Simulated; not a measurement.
# W2O5: one candidate structure, part 2 of 4

Where does W2O5 go from the start given, structure listed in a database for this formula (Cmcm, No. 63)?

DFT r2SCAN, scalar-relativistic, plane waves, PAW.

## Step 3: A loose first relaxation

input.yaml

```yaml
crystal:
  lattice:
    - [3.860713, -3.865385, 0.0]
    - [3.860713, 3.865385, 0.0]
    - [0.0, 0.0, 7.659966]
  atoms:
    - { symbol: W, position: [0.508016, 0.491984, 0.75] }
    - { symbol: W, position: [0.491984, 0.508016, 0.25] }
    - { symbol: W, position: [0.00828, 0.99172, 0.75] }
    - { symbol: W, position: [0.99172, 0.00828, 0.25] }
    - { symbol: O, position: [0.761032, 0.74488, 0.75] }
    - { symbol: O, position: [0.25512, 0.238968, 0.75] }
    - { symbol: O, position: [0.238968, 0.25512, 0.25] }
    - { symbol: O, position: [0.74488, 0.761032, 0.25] }
    - { symbol: O, position: [0.252523, 0.747477, 0.75] }
    - { symbol: O, position: [0.747477, 0.252523, 0.25] }
    - { symbol: O, position: [0.761968, 0.238032, 0.75] }
    - { symbol: O, position: [0.238032, 0.761968, 0.25] }
    - { symbol: O, position: [0.5, 0.5, 0.5] }
    - { symbol: O, position: [0.5, 0.5, 0.0] }
basis:
  ecutwfc: 500
kpoints:
  mp_grid: { grid: [4, 4, 2] }
hamiltonian:
  xc: r2scan
scf:
  occupations: { method: gaussian, width: 0.1 }
  lower_state_search: "off"
output:
  forces: true
  stress: true
  eigenvalues: true
relax:
  adjacent_minimum: "off"
  f_tol: 0.04
  max_steps: 70
  cell: { stress_tol: 0.4 }
```

Command:

```sh
$ dft run input.yaml --threads 1 --pin off --max-ram 3072MiB --backend cpu --events-out ev --progress --plain --runs-dir out
```

What it wrote:

```text
Warning: RAYON_NUM_THREADS=1 ignored (pool sized by the plan → 1); use --threads N
Engine: dft, x86_64-unknown-linux-gnu
Pseudopotentials: kind: paw
Pseudopotential: W, paw, valence charge 14, recommended cutoff 500 eV (meta_gga), W.paw
Pseudopotential: O, paw, valence charge 6, recommended cutoff 500 eV (meta_gga), O.paw
Functional definition: r2SCAN
  parameter k0 = 0.174
  parameter k1 = 0.065
  parameter a1 = 4.9479
  exchange = r2scan_x(k0 = k0, k1 = k1, a1 = a1)
  correlation = r2scan_c
Crystal: 14 atoms, lattice volume = 228.622 Å³
Basis set: ecut = 500 eV, 5795 PW (Γ), exchange–correlation on 160×160×240 points (64 copies of the dense FFT grid, shifted against one another)
Bands: 72, of which v1, the nominal top of the filled ones, is band 58 counted from 1 (57 counted from 0)
Symmetry: 8 space group operations
Space group: Cmcm (ITA 63), of the structure as read, at distance tolerance 6.1e-5 Å
k-points: 14 of 32
Non-local potential: W, projectors of the file, l = 0: 3, l = 1: 2, l = 2: 2, l = 3: 1
Non-local potential: O, projectors of the file, l = 0: 2, l = 1: 2, l = 2: 1
PAW form: soft (Blöchl's): semilocal exchange-correlation on the pseudo side does not see the compensation charge
PAW frozen core: W, regenerated for the run's functional (the file was generated under x = pbe(κ = 0.804, μ = 0.2195149727645171), c = pbe(β = 0.06672455060314922))
PAW frozen core: O, regenerated for the run's functional (the file was generated under x = pbe(κ = 0.804, μ = 0.2195149727645171), c = pbe(β = 0.06672455060314922))
PAW one-centre angular grid: W, 590 points (default); XC on 160 Gauss nodes
PAW one-centre angular grid: O, 302 points (default); XC on 160 Gauss nodes
Initial density: superposition of atomic densities (neutral atoms: chi_scale 0, normalization atom), corrected by the library's trained network
Initial wavefunctions: pseudopotential atomic-orbital guess
Functional: x = r2scan, c = r2scan; τ floored in thin density (d = 2e-4 eV/Å³)
SCF iter   1: F=-47276.615530 eV  HF=-47276.596396 eV  |F-HF|=1.91e-2  |Δ(HF+E_count)|=         —  Δρ=1.13e-2  dr2=3.24e-1  dr2_τ=7.89e-1  ethr=1.77e-3  ⟨swp⟩=5.5  Hψ=3719  notcnv=0  defer=8
preconditioner: auto → LDOS  [metal: Δε(μ)=0.052 eV  Ē_g=10.906 eV  σ=0.100 eV  W_gap=0.28  n_scr=48 (ndim 8)  ℏωp=22.5 eV  f_vac=0.205  D(μ)=3.34/eV (n_scr^D=16)  β→1.0]
SCF iter   2: F=-47276.716750 eV  HF=-47276.772323 eV  |F-HF|=5.56e-2  |Δ(HF+E_count)|=   1.76e-1  Δρ=5.56e-3  dr2=6.91e-2  dr2_τ=1.69e-2  ethr=2.79e-4  ⟨swp⟩=2.0  Hψ=1998  notcnv=0  defer=88
SCF iter   3: F=-47276.704185 eV  HF=-47276.779144 eV  |F-HF|=7.50e-2  |Δ(HF+E_count)|=   6.82e-3  Δρ=6.12e-3  dr2=8.59e-2  dr2_τ=9.32e-3  ethr=5.96e-5  ⟨swp⟩=2.0  Hψ=1672  notcnv=0  defer=88
SCF iter   4: F=-47276.758246 eV  HF=-47276.762867 eV  |F-HF|=4.62e-3  |Δ(HF+E_count)|=   1.63e-2  Δρ=1.42e-3  dr2=5.45e-3  dr2_τ=5.77e-4  ethr=5.96e-5  ⟨swp⟩=2.0  Hψ=1674  notcnv=0  defer=88
SCF iter   5: F=-47276.760940 eV  HF=-47276.762056 eV  |F-HF|=1.12e-3  |Δ(HF+E_count)|=   8.11e-4  Δρ=7.57e-4  dr2=1.47e-3  dr2_τ=1.40e-4  ethr=4.69e-6  ⟨swp⟩=2.0  Hψ=1572  notcnv=0  defer=88
SCF iter   6: F=-47276.761705 eV  HF=-47276.761876 eV  |F-HF|=1.70e-4  |Δ(HF+E_count)|=   1.81e-4  Δρ=2.95e-4  dr2=2.48e-4  dr2_τ=9.02e-6  ethr=1.27e-6  ⟨swp⟩=2.1  Hψ=1372  notcnv=0  defer=88
SCF iter   7: F=-47276.761824 eV  HF=-47276.761867 eV  |F-HF|=4.22e-5  |Δ(HF+E_count)|=   9.09e-6  Δρ=1.50e-4  dr2=5.23e-5  dr2_τ=6.13e-6  ethr=2.14e-7  ⟨swp⟩=2.1  Hψ=1457  notcnv=0  defer=88
SCF iter   8: F=-47276.761613 eV  HF=-47276.761614 eV  |F-HF|=6.69e-7  |Δ(HF+E_count)|=   2.53e-4  Δρ=2.52e-5  dr2=1.46e-6  dr2_τ=2.33e-7  ethr=4.51e-8  ⟨swp⟩=2.0  Hψ=1347  notcnv=0  defer=88
SCF iter   9: F=-47276.761614 eV  HF=-47276.761614 eV  |F-HF|=1.73e-8  |Δ(HF+E_count)|=   1.86e-7  Δρ=6.77e-6  dr2=4.17e-8  dr2_τ=7.39e-9  ethr=8.62e-11  ⟨swp⟩=9.7  Hψ=4941  notcnv=0
SCF 1 converged in 9 iterations: F = -47276.761614 eV  dr2 = 4.17e-8
relax step   1: F+E_penalty+E_count = -47276.76161392 eV  Δ(F+E_penalty+E_count) = +0.000e0 eV  max|allowed force component| = 4.281e-1 eV/Å  Δτ_max = 0.0000 Å  P = -12.619 GPa  Ω = 228.622 Å³  (9 SCF iters, dr2 threshold 1.00e-7 eV, accepted)
Crystal: 14 atoms, lattice volume = 211.487 Å³
Basis set: ecut = 500 eV, 5415 PW (Γ), exchange–correlation on 160×160×240 points (64 copies of the dense FFT grid, shifted against one another)
Initial density: handed on by an earlier stage of this run
Initial wavefunctions: those handed on with the density
iter 1 solved again at ethr=2.36e-4 eV; its pass at ethr=3.10e-3 eV (dr2=2.74e-1 eV) is discarded
SCF iter   1: F=-47277.277793 eV  HF=-47276.818728 eV  |F-HF|=4.59e-1  |Δ(HF+E_count)|=         —  Δρ=1.32e-2  dr2=2.67e-1  dr2_τ=2.13e0  ethr=2.36e-4  ⟨swp⟩=1.4  Hψ=4586  notcnv=0
preconditioner: auto → LDOS  [metal: Δε(μ)=0.058 eV  Ē_g=11.498 eV  σ=0.100 eV  W_gap=0.32  n_scr=48 (ndim 8)  ℏωp=23.4 eV  f_vac=0.171  D(μ)=3.16/eV (n_scr^D=14)  β→1.0]
SCF iter   2: F=-47277.302229 eV  HF=-47277.442804 eV  |F-HF|=1.41e-1  |Δ(HF+E_count)|=   6.24e-1  Δρ=1.14e-2  dr2=1.73e-1  dr2_τ=2.39e-2  ethr=2.30e-4  ⟨swp⟩=2.5  Hψ=1972  notcnv=0
SCF iter   3: F=-47277.356590 eV  HF=-47277.406153 eV  |F-HF|=4.96e-2  |Δ(HF+E_count)|=   3.67e-2  Δρ=5.27e-3  dr2=5.92e-2  dr2_τ=6.01e-3  ethr=1.49e-4  ⟨swp⟩=2.0  Hψ=1912  notcnv=0  defer=80
SCF iter   4: F=-47277.392517 eV  HF=-47277.394694 eV  |F-HF|=2.18e-3  |Δ(HF+E_count)|=   1.15e-2  Δρ=1.33e-3  dr2=3.73e-3  dr2_τ=1.78e-4  ethr=5.10e-5  ⟨swp⟩=2.0  Hψ=1536  notcnv=0  defer=80
SCF iter   5: F=-47277.393835 eV  HF=-47277.394700 eV  |F-HF|=8.66e-4  |Δ(HF+E_count)|=   6.51e-6  Δρ=7.60e-4  dr2=1.02e-3  dr2_τ=2.16e-4  ethr=3.21e-6  ⟨swp⟩=2.0  Hψ=1554  notcnv=0  defer=80
SCF iter   6: F=-47277.394248 eV  HF=-47277.394260 eV  |F-HF|=1.27e-5  |Δ(HF+E_count)|=   4.40e-4  Δρ=1.08e-4  dr2=2.17e-5  dr2_τ=4.37e-6  ethr=8.83e-7  ⟨swp⟩=2.0  Hψ=1465  notcnv=0  defer=80
SCF iter   7: F=-47277.394256 eV  HF=-47277.394262 eV  |F-HF|=5.43e-6  |Δ(HF+E_count)|=   1.30e-6  Δρ=5.55e-5  dr2=7.18e-6  dr2_τ=5.22e-7  ethr=1.87e-8  ⟨swp⟩=2.1  Hψ=1503  notcnv=0  defer=80
SCF iter   8: F=-47277.394260 eV  HF=-47277.394261 eV  |F-HF|=1.39e-6  |Δ(HF+E_count)|=   6.79e-7  Δρ=2.68e-5  dr2=1.82e-6  dr2_τ=1.08e-7  ethr=6.19e-9  ⟨swp⟩=2.0  Hψ=1336  notcnv=0  defer=79
SCF iter   9: F=-47277.394261 eV  HF=-47277.394261 eV  |F-HF|=5.60e-8  |Δ(HF+E_count)|=   2.83e-7  Δρ=7.48e-6  dr2=1.19e-7  dr2_τ=1.14e-8  ethr=1.21e-9  ⟨swp⟩=11.3  Hψ=4537  notcnv=0
SCF 2 converged in 9 iterations: F = -47277.394261 eV  dr2 = 1.19e-7
relax step   2: F+E_penalty+E_count = -47277.39426075 eV  Δ(F+E_penalty+E_count) = -6.326e-1 eV  max|allowed force component| = 1.370e-1 eV/Å  Δτ_max = 0.0412 Å  P = +2.197 GPa  Ω = 211.487 Å³  energy of the carried Pulay correction = +8.162e-3 eV  (9 SCF iters, dr2 threshold 1.40e-6 eV, accepted)
Crystal: 14 atoms, lattice volume = 213.757 Å³
Basis set: ecut = 500 eV, 5447 PW (Γ), exchange–correlation on 160×160×240 points (64 copies of the dense FFT grid, shifted against one another)
iter 1 solved again at ethr=6.33e-6 eV; its pass at ethr=3.10e-3 eV (dr2=7.34e-3 eV) is discarded
SCF iter   1: F=-47277.406738 eV  HF=-47277.392775 eV  |F-HF|=1.40e-2  |Δ(HF+E_count)|=         —  Δρ=1.83e-3  dr2=5.72e-3  dr2_τ=3.52e-2  ethr=6.33e-6  ⟨swp⟩=3.1  Hψ=4256  notcnv=0
preconditioner: auto → LDOS  [metal: Δε(μ)=0.056 eV  Ē_g=11.366 eV  σ=0.100 eV  W_gap=0.30  n_scr=48 (ndim 8)  ℏωp=23.3 eV  f_vac=0.192  D(μ)=3.19/eV (n_scr^D=14)  β→1.0]
SCF iter   2: F=-47277.406723 eV  HF=-47277.410016 eV  |F-HF|=3.29e-3  |Δ(HF+E_count)|=   1.72e-2  Δρ=1.68e-3  dr2=3.98e-3  dr2_τ=5.28e-4  ethr=4.93e-6  ⟨swp⟩=2.0  Hψ=1671  notcnv=0
SCF iter   3: F=-47277.408095 eV  HF=-47277.409190 eV  |F-HF|=1.10e-3  |Δ(HF+E_count)|=   8.26e-4  Δρ=7.66e-4  dr2=1.28e-3  dr2_τ=1.36e-4  ethr=3.43e-6  ⟨swp⟩=2.0  Hψ=1625  notcnv=0
SCF iter   4: F=-47277.408636 eV  HF=-47277.408694 eV  |F-HF|=5.84e-5  |Δ(HF+E_count)|=   4.96e-4  Δρ=1.98e-4  dr2=8.75e-5  dr2_τ=3.54e-6  ethr=1.11e-6  ⟨swp⟩=2.0  Hψ=1505  notcnv=0
SCF iter   5: F=-47277.408676 eV  HF=-47277.408690 eV  |F-HF|=1.38e-5  |Δ(HF+E_count)|=   4.79e-6  Δρ=9.73e-5  dr2=1.64e-5  dr2_τ=3.83e-6  ethr=7.55e-8  ⟨swp⟩=2.0  Hψ=1556  notcnv=0
SCF iter   6: F=-47277.408687 eV  HF=-47277.408687 eV  |F-HF|=3.29e-8  |Δ(HF+E_count)|=   3.08e-6  Δρ=1.25e-5  dr2=1.53e-7  dr2_τ=5.40e-8  ethr=1.21e-9  ⟨swp⟩=6.4  Hψ=4514  notcnv=0
SCF 3 converged in 6 iterations: F = -47277.408687 eV  dr2 = 1.53e-7
relax step   3: F+E_penalty+E_count = -47277.40868656 eV  Δ(F+E_penalty+E_count) = -1.443e-2 eV  max|allowed force component| = 7.126e-2 eV/Å  Δτ_max = 0.0071 Å  P = -0.213 GPa  Ω = 213.757 Å³  energy of the carried Pulay correction = +7.044e-3 eV  (6 SCF iters, dr2 threshold 1.40e-6 eV, accepted)
[... 10 lines left out ...]
relax step   4: F+E_penalty+E_count = -47277.41009153 eV  Δ(F+E_penalty+E_count) = -1.405e-3 eV  max|allowed force component| = 5.292e-3 eV/Å  Δτ_max = 0.0179 Å  P = -0.003 GPa  Ω = 213.530 Å³  energy of the carried Pulay correction = +7.155e-3 eV  (6 SCF iters, dr2 threshold 3.17e-7 eV, accepted)
Initial wavefunctions: pseudopotential atomic-orbital guess (no wavefunctions were taken with the density)
iter 1 solved again at ethr=3.82e-8 eV; its pass at ethr=3.10e-3 eV (dr2=4.43e-5 eV) is discarded
SCF iter   1: F=-47277.401992 eV  HF=-47277.401968 eV  |F-HF|=2.42e-5  |Δ(HF+E_count)|=         —  Δρ=2.26e-4  dr2=1.08e-5  dr2_τ=7.31e-5  ethr=3.82e-8  ⟨swp⟩=4.0  Hψ=6772  notcnv=0
preconditioner: auto → LDOS  [metal: Δε(μ)=0.056 eV  Ē_g=11.381 eV  σ=0.100 eV  W_gap=0.30  n_scr=48 (ndim 8)  ℏωp=23.3 eV  f_vac=0.190  D(μ)=3.19/eV (n_scr^D=14)  β→1.0]
SCF iter   2: F=-47277.401999 eV  HF=-47277.402000 eV  |F-HF|=1.50e-6  |Δ(HF+E_count)|=   3.24e-5  Δρ=3.48e-5  dr2=1.75e-6  dr2_τ=1.94e-7  ethr=9.31e-9  ⟨swp⟩=2.0  Hψ=1642  notcnv=0
SCF iter   3: F=-47277.401750 eV  HF=-47277.401752 eV  |F-HF|=2.22e-6  |Δ(HF+E_count)|=   2.48e-4  Δρ=3.63e-5  dr2=2.51e-6  dr2_τ=3.25e-7  ethr=1.51e-9  ⟨swp⟩=2.0  Hψ=1581  notcnv=0
SCF iter   4: F=-47277.401751 eV  HF=-47277.401752 eV  |F-HF|=1.04e-7  |Δ(HF+E_count)|=   5.21e-7  Δρ=8.41e-6  dr2=1.23e-7  dr2_τ=8.28e-9  ethr=1.51e-9  ⟨swp⟩=2.0  Hψ=1518  notcnv=0
SCF iter   5: F=-47277.401751 eV  HF=-47277.401751 eV  |F-HF|=1.72e-9  |Δ(HF+E_count)|=   2.56e-8  Δρ=1.33e-6  dr2=3.01e-9  dr2_τ=5.46e-10  ethr=7.72e-12  ⟨swp⟩=5.0  Hψ=4511  notcnv=0
SCF 5 converged in 5 iterations: F = -47277.401751 eV  dr2 = 3.01e-9
relax step   5: F+E_penalty+E_count = -47277.40175149 eV  Δ(F+E_penalty+E_count) = +8.340e-3 eV  max|allowed force component| = 5.604e-3 eV/Å  Δτ_max = 0.0000 Å  P = +0.024 GPa  Ω = 213.530 Å³  stress off target by 4.86e-2 GPa  SCF on the basis re-selected at this cell (its energy is not comparable with the rows above)  (5 SCF iters)
basis re-selected at this cell: Δ(F+E_penalty+E_count) = +8.340e-3 eV, ΔP = +0.027 GPa vs the last step (what re-selecting the basis moved, of the pressure what is left beyond the Pulay correction that the steps carried, after the strain that the cell walked since its last selection, with what the two solves' SCF thresholds leave and, on support functions, any second-order correction that the steps lacked; it is no measure of the basis error at this ecutwfc). This SCF's stress stands 4.86e-2 GPa from its target on what of the cell is left free (relax.cell.stress_tol is 4.00e-1 GPa) and its largest allowed force component is 5.60e-3 eV/Å (relax.f_tol is 4.00e-2 eV/Å): within both
SCF converged after 5 iterations
Free energy (F): -47277.401751 eV
Harris-Foulkes:  -47277.401751 eV  (|F-HF|=1.72e-9)
Internal energy: -47277.385782 eV  (E = F + TS)
E sigma→0 (E₀):  -47277.393767 eV
Entropy (-TS):   -0.015969 eV (-1.141 meV/atom)
Fermi energy:    7.374378 eV
--- Per-component energies (eV) ---
  E_band       = -1506.780908
  E_kinetic    = 3540.791413
  E_local      = -10333.795357  (includes V_loc(G=0)·N_el)
  E_nonlocal   = 469.581763
  E_hartree    = 3833.250405
  E_xc         = -1715.171232
  E_vxc        = -2074.864152  (∫ρ·V_xc dr)
  E_paw        = -35968.648281  (= ΣΔE_a)
  E_vpaw       = -896.241468  (= ΣTr[D̂ρ^β])
  E_aug_tail   = 0.009777  (compensation charges beyond the density's cutoff)
  E_vtau       = 121.238971  (kinetic-family band-sum trace: ∫τ·v_τ [+ j·A + Jᵃ·Aᵃ] dr)
  E_ewald      = -7100.733065
  E_core_change = -2.671204  (= ΣΔE_core)
  E_smearing   = -0.015969  (= −TS)
  E_closure    = -0.000000  (closes the sum)
  Σ components = -47277.401751   (vs F -47277.401751, Δ=0.00e0)
--- Forces (eV/Å), atoms counted from 1 ---
  atom   1  W      0.00000000    -0.00243635     0.00000000
  atom   2  W     -0.00000000     0.00243635    -0.00000000
  atom   3  W      0.00000000     0.00560446     0.00000000
  atom   4  W     -0.00000000    -0.00560446    -0.00000000
  atom   5  O     -0.00024655     0.00202188    -0.00000000
  atom   6  O      0.00024655     0.00202188    -0.00000000
  atom   7  O      0.00024655    -0.00202188     0.00000000
  atom   8  O     -0.00024655    -0.00202188     0.00000000
  atom   9  O     -0.00000000    -0.00004776    -0.00000000
  atom  10  O      0.00000000     0.00004776     0.00000000
  atom  11  O      0.00000000     0.00056400     0.00000000
  atom  12  O     -0.00000000    -0.00056400    -0.00000000
  atom  13  O      0.00000000     0.00000000     0.00000000
  atom  14  O      0.00000000    -0.00000000     0.00000000
  max |Σ_I F_I| component: 1.08e-19 eV/Å
--- Stress (GPa, compression-positive) ---
        0.036053       0.000000      -0.000000
        0.000000      -0.012080       0.000000
       -0.000000       0.000000       0.048588
  P = ⅓ Tr σ = 0.0242 GPa (0.242 kbar)
--- Band table (eV; the first three rows and the last of 14) ---
  k-point 0: bands = ["-70.9948", "-70.9944", "-70.2537", "-70.2530", "-34.7186", "-34.6008", "-34.5612", "-34.5609", "-34.5553", "-34.5550", "-34.0263", "-34.0260", "-34.0241", "-34.0238", "-33.5038", "-33.4733", "-14.3403", "-13.9102", "-13.7872", "-13.4396", "-13.4140", "-12.3614", "-12.0776", "-12.0769", "-12.0400", "-12.0394", "-2.3750", "-1.9523", "-1.9367", "-1.5165", "-1.4041", "-0.2170", "-0.1022", "0.0482", "0.0491", "1.9218", "1.9233", "2.2217", "2.2220", "2.3820", "2.3868", "2.6601", "2.6606", "3.2453", "3.2456", "3.4935", "3.4935", "3.7078", "3.7432", "4.0447", "4.2048", "4.2051", "4.2200", "4.2204", "5.0880", "5.2957", "5.3108", "6.7032", "6.7666", "6.8538", "6.8539", "8.6699", "8.6701", "8.6851", "10.4559", "10.4568", "11.3041", "11.3047", "11.6859", "11.7155", "11.7386", "11.7664"]
  k-point 1: bands = ["-70.9946", "-70.9946", "-70.2534", "-70.2534", "-34.6602", "-34.6602", "-34.5582", "-34.5582", "-34.5579", "-34.5579", "-34.0252", "-34.0252", "-34.0249", "-34.0249", "-33.4885", "-33.4885", "-13.9886", "-13.9886", "-13.4268", "-13.4268", "-13.3137", "-13.3137", "-12.0589", "-12.0589", "-12.0583", "-12.0583", "-1.9445", "-1.9445", "-1.5233", "-1.5233", "-0.1603", "-0.1603", "0.0514", "0.0514", "0.7212", "0.7212", "0.7223", "0.7223", "2.5326", "2.5326", "2.5329", "2.5329", "2.7742", "2.7742", "3.4863", "3.4863", "3.4865", "3.4865", "3.8729", "3.8729", "4.2097", "4.2097", "4.2101", "4.2101", "5.3032", "5.3032", "6.4606", "6.4606", "6.7347", "6.7347", "7.9401", "7.9401", "7.9405", "7.9405", "10.6462", "10.6462", "10.6470", "10.6470", "11.7003", "11.7003", "11.7737", "11.7737"]
  k-point 2: bands = ["-70.9948", "-70.9944", "-70.2537", "-70.2530", "-34.7186", "-34.6008", "-34.5595", "-34.5591", "-34.5536", "-34.5532", "-34.0285", "-34.0282", "-34.0263", "-34.0259", "-33.5038", "-33.4733", "-14.2791", "-13.6845", "-13.6310", "-13.2769", "-13.2500", "-12.3942", "-12.3653", "-12.3611", "-12.3079", "-12.2729", "-2.3546", "-1.3545", "-1.3278", "-0.9003", "-0.8016", "0.0632", "0.1491", "0.1532", "0.2609", "1.7331", "1.7424", "1.9718", "1.9815", "1.9935", "2.0558", "2.1268", "2.3845", "2.5796", "3.0212", "3.1078", "3.2930", "3.3342", "3.5206", "3.5269", "3.6548", "4.0808", "4.1042", "4.2972", "5.0373", "5.0475", "5.1305", "7.3540", "7.5000", "7.7782", "7.8341", "8.7430", "8.7455", "8.8563", "10.0064", "10.0892", "10.6704", "11.0518", "11.0616", "11.1123", "12.1432", "12.6773"]
  k-point 13: bands = ["-70.9946", "-70.9946", "-70.2534", "-70.2534", "-34.6602", "-34.6602", "-34.5592", "-34.5592", "-34.5589", "-34.5589", "-34.0246", "-34.0246", "-34.0243", "-34.0243", "-33.4886", "-33.4886", "-13.7405", "-13.7405", "-13.6650", "-13.6650", "-13.2767", "-13.2767", "-12.0931", "-12.0931", "-12.0925", "-12.0925", "-1.8456", "-1.8456", "-1.6839", "-1.6839", "0.0507", "0.0507", "0.6474", "0.6474", "0.6485", "0.6485", "1.6958", "1.6958", "2.0313", "2.0313", "2.9356", "2.9356", "2.9359", "2.9359", "3.1572", "3.1572", "3.2744", "3.2744", "3.2751", "3.2751", "3.5492", "3.5492", "3.6174", "3.6174", "3.6175", "3.6175", "6.4817", "6.4817", "7.9789", "7.9789", "7.9793", "7.9793", "9.7480", "9.7480", "10.6095", "10.6095", "10.6240", "10.6240", "10.6249", "10.6249", "12.9193", "12.9193"]
--- Relaxed structure (4 steps of the walk, 4 accepted, 1 SCFs on fresh bases) ---
  F+E_penalty+E_count = -47277.40175149 eV   max|allowed force component| = 5.604e-3 eV/Å   (the final SCF, on the basis selected at the relaxed cell)
  cell:  # Å, volume = 213.5297 Å³
    - [3.787314608894136, -3.7876177804936924, -6.139578208190479e-33]
    - [3.787314608894136, 3.7876177804936924, -8.209289614737704e-33]
    - [-1.4234655518269676e-32, -2.0507554879997617e-33, 7.442704149682382]
  atoms:
    - { symbol: W, position: [0.5007686477439928, 0.4992313522560072, 0.7500000000000001] }
    - { symbol: W, position: [0.4992313522560072, 0.5007686477439928, 0.25000000000000006] }
    - { symbol: W, position: [0.0007100627618984445, 0.9992899372381018, 0.7500000000000001] }
    - { symbol: W, position: [0.9992899372381018, 0.0007100627618984445, 0.25000000000000006] }
    - { symbol: O, position: [0.7547345268680236, 0.7536938012302229, 0.7500000000000001] }
    - { symbol: O, position: [0.24630619876977725, 0.24526547313197652, 0.7500000000000001] }
    - { symbol: O, position: [0.24526547313197652, 0.24630619876977725, 0.25000000000000006] }
    - { symbol: O, position: [0.7536938012302229, 0.7547345268680236, 0.25000000000000006] }
    - { symbol: O, position: [0.2462255013421284, 0.7537744986578716, 0.7500000000000001] }
    - { symbol: O, position: [0.7537744986578716, 0.2462255013421284, 0.25000000000000006] }
    - { symbol: O, position: [0.7546642602973501, 0.24533573970264982, 0.7500000000000001] }
    - { symbol: O, position: [0.24533573970264982, 0.7546642602973501, 0.25000000000000006] }
    - { symbol: O, position: [0.5, 0.5, 0.5000000000000001] }
    - { symbol: O, position: [0.5, 0.5, -1.9328527688487244e-34] }
```

It took 64 s on 1 thread of AMD EPYC 9R45 (Zen 5), shared host; peak memory 0.99 GiB.

Step by step:

| step | E - E(step 1) (eV/cell) | largest force component (eV/Å) | pressure (GPa) | volume (Å³) |
| --- | --- | --- | --- | --- |
| 1 | 0.0000 | 0.4281 | -12.62 | 228.62 |
| 2 | -0.6326 | 0.1370 | 2.20 | 211.49 |
| 3 | -0.6471 | 0.0713 | -0.21 | 213.76 |
| 4 | -0.6485 | 0.0053 | 0.00 | 213.53 |
| 5 | -0.6401 | 0.0056 | 0.02 | 213.53 |

Step 1 is the start. Step 5 repeats the geometry before it on a plane-wave basis chosen anew for that cell, so its energy need not be comparable with the rows above.

Lengths and angles in the start's conventional setting:

|  | before | after | change |
| --- | --- | --- | --- |
| a (Å) | 7.721 | 7.575 | -1.9 % |
| b (Å) | 7.731 | 7.575 | -2.0 % |
| c (Å) | 7.660 | 7.443 | -2.8 % |
| volume (Å³/atom) | 16.33 | 15.25 | -6.6 % |
| shortest distance (Å) | 1.888 | 1.860 | -1.5 % |
| space group (0.01 Å) | Cmcm | Cmcm | same |

Forces and stress were held to the start's 8 operations: a distortion of lower symmetry was not tested.

(Continued in part 3 of 4.)
